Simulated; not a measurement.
Input of a run:

File input.yaml:

```yaml
crystal:
  lattice:
    - [2.8536, 0.0, 0.0]
    - [0.0, 2.8536, 0.0]
    - [0.0, 0.0, 2.8536]
  atoms:
    - { symbol: Co, position: [0.5, 0.5, 0.5], spin: -1.91 }
    - { symbol: Mn, position: [0.0, 0.0, 0.0], spin: 1.17 }
hamiltonian:
  xc: pbe
  pseudopotentials: { kind: paw }
magnetization:
  spin_polarized: true
kpoints:
  mp_grid: { grid: [9, 9, 9] }
scf:
  occupations: { method: fermi_dirac, width: 0.05 }
output:
  forces: true
  stress: true
  eigenvalues: true
  write_density: true
  write_potential: true
  elf: true
  volumetric_format: npy
```

Potentials or basis: built-in PAW.

The run is started by

```bash
$ dft run input.yaml --threads 2 --pin off --max-ram 5632MiB --backend cpu --events-out ev --progress --plain --runs-dir out
```

Q: Estimate the site moments.

A: Co -1.24; Mn -2.76 μB.

Q: Estimate the pressure.

A: -0.1 GPa.

Q: What does it give for the absolute moment?

A: 4.17 μB per cell.

Caveat: the starting moments weren't kept.

Time and hardware: the PBE single point behind this (2 atoms in its input) took 2.6 s of wall time on 2 threads of Arm Neoverse V2, with a peak memory of 0.34 GiB. The host was shared with other jobs. The program was a development build.
